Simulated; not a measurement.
**Bk²⁺ in [Rn] 5f9: an all-electron calculation**

Aim: the levels, the sizes of the orbitals and the parts of the energy of the berkelium ion Bk2+.

Method: scalar-relativistic Kohn-Sham, MS2 meta-GGA, spin-unpolarised, spherical densities, finite nucleus. Code: a radial shooting solver on a logarithmic mesh, Libxc functionals.

### 1 The system

```
element            : berkelium (Z = 97)
charge             : +2
electrons          : 95
configuration      : [Rn] 5f9
nuclear rms radius : 5.8153 fm
```

Outer shells as boxes (Hund's rule):

Bk²⁺
```
[Rn] core
5f [↑↓][↑↓][↑ ][↑ ][↑ ][↑ ][↑ ]
```

In the logs a row gives level, spin channel, occupation and eigenvalue; Etot, Ekin, Encl (electron-nucleus), Eh (Hartree) and Exc are energies, all in hartree; err is the last residual, it the number of iterations.

### 2 The calculation

Settings of this run:

```text
Z 97
configuration [Rn] 5f9 7s0 6d0
relativity scalar-relativistic
functional ms2,regtpss
spin unpolarised
nucleus finite rms 5.8153 fm
c 137.035999084
```

Run with:

```
> python run_ks.py task.json out
```

This one command runs every case of the session in turn.

What it wrote:

```text
1s      1   2.0000       -4856.33455600
2s      1   2.0000        -927.86368190
2p      1   6.0000        -755.80829605
3s      1   2.0000        -238.79182681
3p      1   6.0000        -191.54249961
3d      1  10.0000        -153.78816685
4s      1   2.0000         -63.20368950
4p      1   6.0000         -47.78038925
4d      1  10.0000         -33.36801468
4f      1  14.0000         -18.55191984
5s      1   2.0000         -14.68682381
5p      1   6.0000          -9.82644720
5d      1  10.0000          -4.99134270
5f      1   9.0000          -0.64602604
6s      1   2.0000          -2.50966390
6p      1   6.0000          -1.39132106
7s      1   0.0000          -0.54792758
6d      1   0.0000          -0.47961278
Etot -32046.928361939452
Ekin 38543.95298963376
Encl -81865.42085589543
Eh 11792.011783253127
Exc -517.4722789309125
err 6.507030478816155e-06
it 13
```

It took 0.16 s on 1 thread of Arm Neoverse V2, shared host; peak memory 0.24 GiB.

Residual by iteration: 2.1e+01, 9.9e+00, 1.5e+00, 1.1e+00, 4.0e-01, 9.6e-02, 4.4e-03, 7.6e-03, 5.7e-04, 2.4e-04, 1.2e-05, 6.5e-06, 6.5e-06.

### 3 Orbitals and density

From the orbitals of this run (lengths in bohr):

```
level  occupation  energy (eV)      <r>  outermost maximum (interpolated)  90 % within  nodes
   1s           2      -132148  0.01260                           0.00735       0.0235      0
   2s           2       -25248  0.05282                            0.0444       0.0827      1
   2p           6       -20567  0.04999                            0.0386       0.0819      0
   3s           2      -6497.9   0.1364                             0.126        0.201      2
   3p           6      -5212.1   0.1419                             0.130        0.212      1
   3d          10      -4184.8   0.1295                             0.107        0.200      0
   4s           2      -1719.9   0.2937                             0.280        0.419      3
   4p           6      -1300.2   0.3185                             0.302        0.459      2
   4d          10      -907.99   0.3297                             0.305        0.486      1
   4f          14      -504.82   0.3215                             0.262        0.495      0
   5s           2      -399.65   0.6020                             0.574        0.847      4
   5p           6      -267.39   0.6797                             0.641        0.965      3
   5d          10      -135.82   0.7892                             0.717         1.15      2
   6s           2      -68.291    1.332                              1.21         1.90      5
   6p           6      -37.860    1.672                              1.47         2.42      4
   5f           9      -17.579    1.223                             0.898         1.99      1
   7s           0      -14.910    3.337                              3.00         4.77      6
   6d           0      -13.051    2.679                              2.16         4.07      3
```

Radial density 4πr²ρ:

```
r (bohr)  4πr²ρ (e/bohr)
0.000707           18.93
 0.00113           34.12
 0.00182           58.21
 0.00294           91.91
 0.00471           126.2
 0.00755           142.7
  0.0121           130.8
  0.0194           130.0
  0.0311           180.5
  0.0499           179.1
  0.0800           160.4
   0.128           177.4
   0.206           120.5
   0.330           117.2
   0.528           47.98
   0.847           33.21
    1.36           14.13
    2.18           3.698
    3.49          0.2122
```

Electron localisation function: r (bohr), ELF and a bar.

```
 0.000518  1.00 ##############################
 0.000830  1.00 ##############################
  0.00133  1.00 ##############################
  0.00213  1.00 ##############################
  0.00342  1.00 ##############################
  0.00548  0.98 ##############################
  0.00879  0.88 ##########################
   0.0141  0.44 #############
   0.0226  0.43 #############
   0.0362  0.74 ######################
   0.0581  0.45 #############
   0.0939  0.57 #################
    0.151  0.51 ###############
    0.241  0.58 #################
    0.387  0.50 ###############
    0.620  0.58 #################
    0.994  0.44 #############
     1.59  0.54 ################
     2.56  0.21 ######
     4.10  0.00
```

Slater integrals of the outer shells (eV):

```
integral  shells   value
      F0  5f, 5f  20.422
      F2  5f, 5f   9.957
      F4  5f, 5f   6.442
      F6  5f, 5f   4.709
      F0  5f, 6p  16.429
      F2  5f, 6p   7.269
      G2  5f, 6p   4.942
      G4  5f, 6p   3.600
      F0  5f, 6s  19.077
      G3  5f, 6s   6.037
```

X-ray form factor f at sin θ/λ (1/Å): 0.05: 94.01, 0.15: 87.21, 0.25: 77.69, 0.4: 64.96, 0.6: 52.93, 1: 37.80, 1.5: 26.55.

### 4 Results

```
                        quantity                value
                    total energy  -32046.9284 hartree
exchange-correlation share of it               1.61 %
                            −T/E               1.2027
          highest occupied level       5f, -17.579 eV
    most extended occupied level  6p, <r> = 1.67 bohr
 radius at density 0.001 e/bohr³            3.61 bohr
    maxima of the radial density                    4
         ionisation energy, NIST  21.6 (semi-emp.) eV
```

The radial density shows 4 maxima for 6 occupied principal shells; where shells overlap, one shows as a shoulder or not at all. Relativity lifts −T/E to 1.203. The top level binds by 17.579 eV, 81 % of the NIST ionisation energy of 21.6 eV; the potential of a semilocal functional falls off too fast, so its top eigenvalue is too shallow. Spin polarisation and multiplet splitting are left out. Spin-orbit splitting is averaged out at the scalar-relativistic level.
